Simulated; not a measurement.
**GaHO (singlet): PBE, r2SCAN, PBE0, B3LYP, wB97M-V, B2PLYP, RPA-PBE over vertical spin and charge gaps, cc-pVDZ**

Aim: run GaHO (singlet) with these functionals over vertical spin and charge gaps, and hold them against the top wave-function level at the same points.

Method: cc-pVDZ, all electrons in the functionals, frozen cores in the correlation of double hybrids and RPA; program: unnamed code, Gaussian basis.

The runs, in order: PBE, r2SCAN, PBE0, B3LYP, wB97M-V, B2PLYP, RPA-PBE, at charge 0, singlet; charge 0, triplet; charge 1, doublet.

10 further runs of the same task are left out: 7 for a known fault of the program, 3 set aside as unsound or not needed.

### Step 1. The system

The geometry is a PBE0/def2-TZVP stationary point (not a proven minimum). No spin-orbit coupling is included. The filled d shell of Ga may be among the frozen orbitals whatever the setting's name suggests; the logs give the count.

3 atoms, charge 0, spin multiplicity 1.

Atoms are counted from 1 here; the program's logs count them from 0.

Bond lengths: O1–Ga2 1.639 Å, Ga2–H3 1.524 Å. Angles: O1–Ga2–H3 180.0°.

No dispersion term is added; wB97M-V holds VV10 nonlocal correlation. B3LYP takes the VWN-RPA correlation.

The geometry shown and the zero of energy belong to the point charge 0, singlet. The yardstick, RCCSDTQ, and other wave-function levels (R restricted, U unrestricted, valence and pair active spaces) come from earlier runs.

### Step 2. PBE, charge 0, singlet

File in.yaml:

```yaml
crystal:
  periodic: [false, false, false]
  atoms:
    - {symbol: O, position_ang: [0.000000, 0.000000, 1.600600]}
    - {symbol: Ga, position_ang: [0.000000, 0.000000, -0.038400]}
    - {symbol: H, position_ang: [0.000000, 0.000000, -1.562200]}
basis:
  gaussian: {orbitals: cc-pVDZ}
hamiltonian: {xc: {name: PBE}}
output: {orbitals: {seedname: orbitals}}
```

The run is started by

```sh
dft run in.yaml --threads 1 --pin off --events-out ev --progress --plain --max-ram 4096MiB --backend cpu
```

What it wrote:

```text
Functional definition: PBE
  name "PBE"
  cite "Perdew, Burke & Ernzerhof, Phys. Rev. Lett. 77, 3865 (1996) doi:10.1103/PhysRevLett.77.3865"
  parent pbe
  parameter kappa = 0.804
  parameter beta = 0.06672455060314922
  exchange = pbe_x(kappa = kappa, mu = beta*pi^2/3)
  correlation = pbe_c(beta = beta)
571 factors; their error is unknown
mean field evaluation 1: about -54417.7136 eV, gradient 7.4e1 eV
mean field evaluation 2: about -54228.2964 eV, gradient 1.9e2 eV
mean field evaluation 4: about -54427.5969 eV, gradient 2.5e1 eV
mean field evaluation 8: about -54429.4341 eV, gradient 4.3e0 eV
mean field evaluation 16: about -54429.4555 eV, gradient 1.6e-5 eV
mean field -54429.45547610 eV, -2000.2455951368 hartree, gradient 1.5e-5 eV, S^2 0.000000; 0 other end points of the search recorded, 0 dependent functions left out
reference -54429.45550832 eV, -2000.2455963208 hartree; 20, 20 occupied and 26, 26 virtual orbitals, 571 factors
Total energy: -54429.45550832 eV, -2000.2455963208 hartree
```

Wall time 0.49 s (1 thread of AMD EPYC 7R13, shared host).

### Step 3. PBE, charge 0, triplet

in.yaml, as its differences from that of step 2:

```diff
@@ -8,2 +8,3 @@
   gaussian: {orbitals: cc-pVDZ}
+magnetization: {spin_polarized: true, initial_magnetization: 2}
 hamiltonian: {xc: {name: PBE}}
```

Launched as before.

What it wrote:

```text
Functional definition: PBE
  name "PBE"
  cite "Perdew, Burke & Ernzerhof, Phys. Rev. Lett. 77, 3865 (1996) doi:10.1103/PhysRevLett.77.3865"
  parent pbe
  parameter kappa = 0.804
  parameter beta = 0.06672455060314922
  exchange = pbe_x(kappa = kappa, mu = beta*pi^2/3)
  correlation = pbe_c(beta = beta)
571 factors; their error is unknown
mean field evaluation 1: about -54421.8623 eV, gradient 2.6e1 eV
mean field evaluation 2: about -54399.7572 eV, gradient 7.3e1 eV
mean field evaluation 4: about -54424.5059 eV, gradient 5.7e0 eV
mean field evaluation 8: about -54425.0468 eV, gradient 1.2e-1 eV
mean field evaluation 16: about -54425.0272 eV, gradient 1.3e-4 eV
mean field evaluation 32: about -54424.8301 eV, gradient 1.7e-1 eV
mean field evaluation 64: about -54424.7723 eV, gradient 4.9e-1 eV
mean field -54425.02721682 eV, -2000.0828596098 hartree, gradient 2.1e-5 eV, S^2 2.005660; 10 other end points of the search recorded, 0 dependent functions left out
reference -54425.02725237 eV, -2000.0828609161 hartree; 21, 19 occupied and 25, 27 virtual orbitals, 571 factors
Total energy: -54425.02725237 eV, -2000.0828609161 hartree
```

It took 4.6 s on 1 thread of AMD EPYC 7R13, shared host.

From the report: ⟨S²⟩ of the determinant 2.006 (pure triplet: 2.00).

From charge 0, singlet: +4.428 eV.

### Step 4. PBE, charge 1, doublet

in.yaml, as its differences from that of step 3:

```diff
@@ -8,3 +8,4 @@
   gaussian: {orbitals: cc-pVDZ}
-magnetization: {spin_polarized: true, initial_magnetization: 2}
+total_charge: 1
+magnetization: {spin_polarized: true, initial_magnetization: 1}
 hamiltonian: {xc: {name: PBE}}
```

Launched as before.

What it wrote:

```text
Functional definition: PBE
  name "PBE"
  cite "Perdew, Burke & Ernzerhof, Phys. Rev. Lett. 77, 3865 (1996) doi:10.1103/PhysRevLett.77.3865"
  parent pbe
  parameter kappa = 0.804
  parameter beta = 0.06672455060314922
  exchange = pbe_x(kappa = kappa, mu = beta*pi^2/3)
  correlation = pbe_c(beta = beta)
571 factors; their error is unknown
mean field evaluation 1: about -54377.4624 eV, gradient 9.0e1 eV
mean field evaluation 2: about -54080.6229 eV, gradient 1.5e2 eV
mean field evaluation 4: about -54402.8910 eV, gradient 5.5e1 eV
mean field evaluation 8: about -54419.1315 eV, gradient 3.1e-1 eV
mean field evaluation 16: about -54419.1128 eV, gradient 1.6e-4 eV
mean field evaluation 32: about -54417.7778 eV, gradient 1.1e-1 eV
mean field -54419.11280360 eV, -1999.8655089328 hartree, gradient 1.9e-5 eV, S^2 0.752969; 7 other end points of the search recorded, 0 dependent functions left out
reference -54419.11283936 eV, -1999.8655102469 hartree; 20, 19 occupied and 26, 27 virtual orbitals, 571 factors
Total energy: -54419.11283936 eV, -1999.8655102469 hartree
```

It took 2.5 s on 1 thread of AMD EPYC 7R13, shared host.

From the report: ⟨S²⟩ of the determinant 0.753 (pure doublet: 0.75).

From charge 0, singlet: +10.343 eV.

### Step 5. r2SCAN, charge 0, singlet

in.yaml, as its differences from that of step 4:

```diff
@@ -8,5 +8,3 @@
   gaussian: {orbitals: cc-pVDZ}
-total_charge: 1
-magnetization: {spin_polarized: true, initial_magnetization: 1}
-hamiltonian: {xc: {name: PBE}}
-output: {orbitals: {seedname: orbitals}}
+hamiltonian: {xc: {name: r2SCAN}}
+output: {forces: true}
```

The command is unchanged.

What it wrote, shortened:

```text
Functional definition: r2SCAN
  name "r2SCAN"
  cite "Furness, Kaplan, Ning, Perdew & Sun, J. Phys. Chem. Lett. 11, 8208 (2020) doi:10.1021/acs.jpclett.0c02405"
  cite "Furness, Kaplan, Ning, Perdew & Sun, J. Phys. Chem. Lett. 11, 9248 (2020) doi:10.1021/acs.jpclett.0c03077"
  parent r2scan
[...]
571 factors; their error is unknown
[...]
mean field -54438.03260294 eV, -2000.5607987342 hartree, gradient 1.6e-5 eV, S^2 0.000000; 0 other end points of the search recorded, 0 dependent functions left out
[...]
reference -54438.03261330 eV, -2000.5607991150 hartree; 20, 20 occupied and 26, 26 virtual orbitals, 571 factors
Total energy: -54438.03261330 eV, -2000.5607991150 hartree
Atom 0 at     0.000000     0.000000     1.600600 Å, force    -0.000000     0.000000     0.720534 eV/Å
Atom 1 at     0.000000     0.000000    -0.038400 Å, force     0.000000    -0.000000    -0.715493 eV/Å
Atom 2 at     0.000000     0.000000    -1.562200 Å, force    -0.000000     0.000000    -0.005042 eV/Å
Dipole moment:    -0.000000     0.000000    -0.840798 e Å
```

Run time: 1.2 s. Hardware: 1 thread of AMD EPYC 7R13, shared host.

### Step 6. r2SCAN, charge 0, triplet

in.yaml, as its differences from that of step 5:

```diff
@@ -8,3 +8,3 @@
   gaussian: {orbitals: cc-pVDZ}
+magnetization: {spin_polarized: true, initial_magnetization: 2}
 hamiltonian: {xc: {name: r2SCAN}}
-output: {forces: true}
```

The command is unchanged.

What it wrote, shortened:

```text
Functional definition: r2SCAN
  name "r2SCAN"
  cite "Furness, Kaplan, Ning, Perdew & Sun, J. Phys. Chem. Lett. 11, 8208 (2020) doi:10.1021/acs.jpclett.0c02405"
  cite "Furness, Kaplan, Ning, Perdew & Sun, J. Phys. Chem. Lett. 11, 9248 (2020) doi:10.1021/acs.jpclett.0c03077"
  parent r2scan
[...]
571 factors; their error is unknown
[...]
mean field -54433.95563620 eV, -2000.4109729702 hartree, gradient 2.0e-5 eV, S^2 2.013182; 9 other end points of the search recorded, 0 dependent functions left out
reference -54433.95565047 eV, -2000.4109734945 hartree; 21, 19 occupied and 25, 27 virtual orbitals, 571 factors
Total energy: -54433.95565047 eV, -2000.4109734945 hartree
```

Wall time 10 s (1 thread of AMD EPYC 7R13, shared host).

From the report: ⟨S²⟩ of the determinant 2.013 (pure triplet: 2.00).

From charge 0, singlet: +4.077 eV.

### Step 7. r2SCAN, charge 1, doublet

in.yaml, as its differences from that of step 6:

```diff
@@ -8,3 +8,4 @@
   gaussian: {orbitals: cc-pVDZ}
-magnetization: {spin_polarized: true, initial_magnetization: 2}
+total_charge: 1
+magnetization: {spin_polarized: true, initial_magnetization: 1}
 hamiltonian: {xc: {name: r2SCAN}}
```

Same command.

What it wrote, shortened:

```text
Functional definition: r2SCAN
  name "r2SCAN"
  cite "Furness, Kaplan, Ning, Perdew & Sun, J. Phys. Chem. Lett. 11, 8208 (2020) doi:10.1021/acs.jpclett.0c02405"
  cite "Furness, Kaplan, Ning, Perdew & Sun, J. Phys. Chem. Lett. 11, 9248 (2020) doi:10.1021/acs.jpclett.0c03077"
  parent r2scan
[...]
571 factors; their error is unknown
[...]
mean field -54427.91922784 eV, -2000.1891390545 hartree, gradient 5.9e-5 eV, S^2 0.754574; 4 other end points of the search recorded, 0 dependent functions left out
reference -54427.91924201 eV, -2000.1891395750 hartree; 20, 19 occupied and 26, 27 virtual orbitals, 571 factors
Total energy: -54427.91924201 eV, -2000.1891395750 hartree
```

Run time: 4.7 s. Hardware: 1 thread of AMD EPYC 7R13, shared host.

From the report: ⟨S²⟩ of the determinant 0.755 (pure doublet: 0.75).

From charge 0, singlet: +10.113 eV.

### Step 8. PBE0, charge 0, singlet

in.yaml, as its differences from that of step 7:

```diff
@@ -8,4 +8,3 @@
   gaussian: {orbitals: cc-pVDZ}
-total_charge: 1
-magnetization: {spin_polarized: true, initial_magnetization: 1}
-hamiltonian: {xc: {name: r2SCAN}}
+hamiltonian: {xc: {name: PBE0}}
+output: {forces: true, orbitals: {seedname: orbitals}}
```

Launched as before.

What it wrote, shortened:

```text
Functional definition: PBE0
  name "PBE0"
  cite "Adamo & Barone, J. Chem. Phys. 110, 6158 (1999) doi:10.1063/1.478522"
  cite "Perdew, Burke & Ernzerhof, Phys. Rev. Lett. 77, 3865 (1996) doi:10.1103/PhysRevLett.77.3865"
  parent pbe
[...]
496 factors; integrals over basis functions are off by at most 1.1e-3 eV
[...]
mean field -54430.14221182 eV, -2000.2708322090 hartree, gradient 5.5e-5 eV, S^2 0.000000; 0 other end points of the search recorded, 0 dependent functions left out
[...]
reference -54430.14223621 eV, -2000.2708331051 hartree; 20, 20 occupied and 26, 26 virtual orbitals, 496 factors
Total energy: -54430.14223621 eV, -2000.2708331051 hartree
Atom 0 at     0.000000     0.000000     1.600600 Å, force    -0.000000    -0.000000     0.610013 eV/Å
Atom 1 at     0.000000     0.000000    -0.038400 Å, force    -0.000000     0.000000    -0.514904 eV/Å
Atom 2 at     0.000000     0.000000    -1.562200 Å, force     0.000000    -0.000000    -0.095109 eV/Å
Dipole moment:    -0.000000     0.000000    -0.886335 e Å
```

It took 0.94 s on 1 thread of AMD EPYC 7R13, shared host.

### Step 9. PBE0, charge 0, triplet

in.yaml, as its differences from that of step 8:

```diff
@@ -8,3 +8,4 @@
   gaussian: {orbitals: cc-pVDZ}
+magnetization: {spin_polarized: true, initial_magnetization: 2}
 hamiltonian: {xc: {name: PBE0}}
-output: {forces: true, orbitals: {seedname: orbitals}}
+output: {orbitals: {seedname: orbitals}}
```

Same command.

What it wrote, shortened:

```text
Functional definition: PBE0
  name "PBE0"
  cite "Adamo & Barone, J. Chem. Phys. 110, 6158 (1999) doi:10.1063/1.478522"
  cite "Perdew, Burke & Ernzerhof, Phys. Rev. Lett. 77, 3865 (1996) doi:10.1103/PhysRevLett.77.3865"
  parent pbe
[...]
496 factors; integrals over basis functions are off by at most 1.1e-3 eV
[...]
mean field -54426.14936027 eV, -2000.1240976209 hartree, gradient 1.6e-5 eV, S^2 2.009198; 3 other end points of the search recorded, 0 dependent functions left out
reference -54426.14938717 eV, -2000.1240986096 hartree; 21, 19 occupied and 25, 27 virtual orbitals, 496 factors
Total energy: -54426.14938717 eV, -2000.1240986096 hartree
```

Run time: 3.2 s. Hardware: 1 thread of AMD EPYC 7R13, shared host.

From the report: ⟨S²⟩ of the determinant 2.009 (pure triplet: 2.00).

From charge 0, singlet: +3.993 eV.

### Step 10. PBE0, charge 1, doublet

in.yaml, as its differences from that of step 9:

```diff
@@ -8,3 +8,4 @@
   gaussian: {orbitals: cc-pVDZ}
-magnetization: {spin_polarized: true, initial_magnetization: 2}
+total_charge: 1
+magnetization: {spin_polarized: true, initial_magnetization: 1}
 hamiltonian: {xc: {name: PBE0}}
```

The command is unchanged.

What it wrote, shortened:

```text
Functional definition: PBE0
  name "PBE0"
  cite "Adamo & Barone, J. Chem. Phys. 110, 6158 (1999) doi:10.1063/1.478522"
  cite "Perdew, Burke & Ernzerhof, Phys. Rev. Lett. 77, 3865 (1996) doi:10.1103/PhysRevLett.77.3865"
  parent pbe
[...]
496 factors; integrals over basis functions are off by at most 1.1e-3 eV
[...]
mean field -54420.22577520 eV, -1999.9064098846 hartree, gradient 2.3e-5 eV, S^2 0.753428; 3 other end points of the search recorded, 0 dependent functions left out
reference -54420.22580170 eV, -1999.9064108587 hartree; 20, 19 occupied and 26, 27 virtual orbitals, 496 factors
Total energy: -54420.22580170 eV, -1999.9064108587 hartree
```

Wall time 2.4 s (1 thread of AMD EPYC 7R13, shared host).

From the report: ⟨S²⟩ of the determinant 0.753 (pure doublet: 0.75).

From charge 0, singlet: +9.916 eV.

### Step 11. B3LYP, charge 0, singlet

in.yaml, as its differences from that of step 10:

```diff
@@ -8,5 +8,2 @@
   gaussian: {orbitals: cc-pVDZ}
-total_charge: 1
-magnetization: {spin_polarized: true, initial_magnetization: 1}
-hamiltonian: {xc: {name: PBE0}}
-output: {orbitals: {seedname: orbitals}}
+hamiltonian: {xc: {name: B3LYP}}
```

Launched as before.

What it wrote, shortened:

```text
Functional definition: B3LYP
  name "B3LYP"
  cite "Stephens, Devlin, Chabalowski & Frisch, J. Phys. Chem. 98, 11623 (1994) doi:10.1021/j100096a001"
  cite "Becke, Phys. Rev. A 38, 3098 (1988) doi:10.1103/PhysRevA.38.3098"
  cite "Lee, Yang & Parr, Phys. Rev. B 37, 785 (1988) doi:10.1103/PhysRevB.37.785"
  cite "Vosko, Wilk & Nusair, Can. J. Phys. 58, 1200 (1980) doi:10.1139/p80-159"
[...]
496 factors; integrals over basis functions are off by at most 1.1e-3 eV
[...]
mean field -54440.70244336 eV, -2000.6589135599 hartree, gradient 3.1e-5 eV, S^2 0.000000; 0 other end points of the search recorded, 0 dependent functions left out
reference -54440.70263058 eV, -2000.6589204403 hartree; 20, 20 occupied and 26, 26 virtual orbitals, 496 factors
Total energy: -54440.70263058 eV, -2000.6589204403 hartree
```

It took 0.73 s on 1 thread of AMD EPYC 7R13, shared host.

### Step 12. B3LYP, charge 0, triplet

in.yaml, as its differences from that of step 11:

```diff
@@ -8,2 +8,3 @@
   gaussian: {orbitals: cc-pVDZ}
+magnetization: {spin_polarized: true, initial_magnetization: 2}
 hamiltonian: {xc: {name: B3LYP}}
```

Same command.

What it wrote, shortened:

```text
Functional definition: B3LYP
  name "B3LYP"
  cite "Stephens, Devlin, Chabalowski & Frisch, J. Phys. Chem. 98, 11623 (1994) doi:10.1021/j100096a001"
  cite "Becke, Phys. Rev. A 38, 3098 (1988) doi:10.1103/PhysRevA.38.3098"
  cite "Lee, Yang & Parr, Phys. Rev. B 37, 785 (1988) doi:10.1103/PhysRevB.37.785"
  cite "Vosko, Wilk & Nusair, Can. J. Phys. 58, 1200 (1980) doi:10.1139/p80-159"
[...]
496 factors; integrals over basis functions are off by at most 1.1e-3 eV
[...]
mean field -54436.53968606 eV, -2000.5059350507 hartree, gradient 2.9e-6 eV, S^2 2.007160; 10 other end points of the search recorded, 0 dependent functions left out
reference -54436.53987952 eV, -2000.5059421603 hartree; 21, 19 occupied and 25, 27 virtual orbitals, 496 factors
Total energy: -54436.53987952 eV, -2000.5059421603 hartree
```

It took 6.5 s on 1 thread of AMD EPYC 7R13, shared host.

From the report: ⟨S²⟩ of the determinant 2.007 (pure triplet: 2.00).

From charge 0, singlet: +4.163 eV.

### Step 13. B3LYP, charge 1, doublet

in.yaml, as its differences from that of step 12:

```diff
@@ -8,3 +8,4 @@
   gaussian: {orbitals: cc-pVDZ}
-magnetization: {spin_polarized: true, initial_magnetization: 2}
+total_charge: 1
+magnetization: {spin_polarized: true, initial_magnetization: 1}
 hamiltonian: {xc: {name: B3LYP}}
```

Launched as before.

What it wrote, shortened:

```text
Functional definition: B3LYP
  name "B3LYP"
  cite "Stephens, Devlin, Chabalowski & Frisch, J. Phys. Chem. 98, 11623 (1994) doi:10.1021/j100096a001"
  cite "Becke, Phys. Rev. A 38, 3098 (1988) doi:10.1103/PhysRevA.38.3098"
  cite "Lee, Yang & Parr, Phys. Rev. B 37, 785 (1988) doi:10.1103/PhysRevB.37.785"
  cite "Vosko, Wilk & Nusair, Can. J. Phys. 58, 1200 (1980) doi:10.1139/p80-159"
[...]
496 factors; integrals over basis functions are off by at most 1.1e-3 eV
[...]
mean field -54430.61705155 eV, -2000.2882822470 hartree, gradient 7.9e-5 eV, S^2 0.753426; 3 other end points of the search recorded, 0 dependent functions left out
reference -54430.61724138 eV, -2000.2882892231 hartree; 20, 19 occupied and 26, 27 virtual orbitals, 496 factors
Total energy: -54430.61724138 eV, -2000.2882892231 hartree
```

Run time: 2.5 s. Hardware: 1 thread of AMD EPYC 7R13, shared host.

From the report: ⟨S²⟩ of the determinant 0.753 (pure doublet: 0.75).

From charge 0, singlet: +10.085 eV.

### Step 14. wB97M-V, charge 0, singlet

in.yaml, as its differences from that of step 13:

```diff
@@ -8,4 +8,3 @@
   gaussian: {orbitals: cc-pVDZ}
-total_charge: 1
-magnetization: {spin_polarized: true, initial_magnetization: 1}
-hamiltonian: {xc: {name: B3LYP}}
+hamiltonian: {xc: {name: wB97M-V}}
+output: {forces: true, orbitals: {seedname: orbitals}}
```

Same command.

What it wrote, shortened:

```text
Functional definition: wB97M-V
  name "wB97M-V"
  cite "Mardirossian & Head-Gordon, J. Chem. Phys. 144, 214110 (2016) doi:10.1063/1.4952647"
  cite "Becke, J. Chem. Phys. 107, 8554 (1997) doi:10.1063/1.475007"
  cite "Vydrov & Van Voorhis, J. Chem. Phys. 133, 244103 (2010) doi:10.1063/1.3521275"
  # Of w^i u^j: cxij and so on, Table III.
[...]
  gx(w, u) = 1 - cx + cx01*u + cx10*w
  gss(w, u) = css00 + css04*u^4 + css10*w + css20*w^2 + css43*w^4*u^3
  gos(w, u) = cos00 + cos10*w + (cos20 + cos21*u)*w^2 + (cos60 + cos61*u)*w^6
[...]
      + integral(e_c_pw_mod_opposite_spin*gos(b97_w_opposite, b97_u_opposite)) + vv10(b, c)
496 factors; integrals over basis functions are off by at most 1.1e-3 eV
125 factors; integrals over basis functions are off by at most 1.6e-5 eV
[...]
mean field -54435.79896826 eV, -2000.4787141737 hartree, gradient 1.4e-5 eV, S^2 0.000000; 0 other end points of the search recorded, 0 dependent functions left out
[...]
reference -54435.79900805 eV, -2000.4787156360 hartree; 20, 20 occupied and 26, 26 virtual orbitals, 496 factors
Total energy: -54435.79900805 eV, -2000.4787156360 hartree
Atom 0 at     0.000000     0.000000     1.600600 Å, force    -0.000000     0.000000     0.429214 eV/Å
Atom 1 at     0.000000     0.000000    -0.038400 Å, force    -0.000000     0.000000    -0.493792 eV/Å
Atom 2 at     0.000000     0.000000    -1.562200 Å, force    -0.000000    -0.000000     0.064578 eV/Å
Dipole moment:    -0.000000     0.000000    -0.905963 e Å
```

It took 3.1 s on 1 thread of AMD EPYC 7R13, shared host.

### Step 15. wB97M-V, charge 0, triplet

in.yaml, as its differences from that of step 14:

```diff
@@ -8,3 +8,4 @@
   gaussian: {orbitals: cc-pVDZ}
+magnetization: {spin_polarized: true, initial_magnetization: 2}
 hamiltonian: {xc: {name: wB97M-V}}
-output: {forces: true, orbitals: {seedname: orbitals}}
+output: {orbitals: {seedname: orbitals}}
```

Launched as before.

What it wrote, shortened:

```text
Functional definition: wB97M-V
  name "wB97M-V"
  cite "Mardirossian & Head-Gordon, J. Chem. Phys. 144, 214110 (2016) doi:10.1063/1.4952647"
  cite "Becke, J. Chem. Phys. 107, 8554 (1997) doi:10.1063/1.475007"
  cite "Vydrov & Van Voorhis, J. Chem. Phys. 133, 244103 (2010) doi:10.1063/1.3521275"
  # Of w^i u^j: cxij and so on, Table III.
[...]
  gx(w, u) = 1 - cx + cx01*u + cx10*w
  gss(w, u) = css00 + css04*u^4 + css10*w + css20*w^2 + css43*w^4*u^3
  gos(w, u) = cos00 + cos10*w + (cos20 + cos21*u)*w^2 + (cos60 + cos61*u)*w^6
[...]
      + integral(e_c_pw_mod_opposite_spin*gos(b97_w_opposite, b97_u_opposite)) + vv10(b, c)
496 factors; integrals over basis functions are off by at most 1.1e-3 eV
125 factors; integrals over basis functions are off by at most 1.6e-5 eV
[...]
mean field -54431.64439320 eV, -2000.3260363564 hartree, gradient 1.5e-5 eV, S^2 2.008283; 4 other end points of the search recorded, 0 dependent functions left out
reference -54431.64442888 eV, -2000.3260376677 hartree; 21, 19 occupied and 25, 27 virtual orbitals, 496 factors
Total energy: -54431.64442888 eV, -2000.3260376677 hartree
```

Run time: 17 s. Hardware: 1 thread of AMD EPYC 7R13, shared host.

From the report: ⟨S²⟩ of the determinant 2.008 (pure triplet: 2.00).

From charge 0, singlet: +4.155 eV.

[end of part 1 of 2]
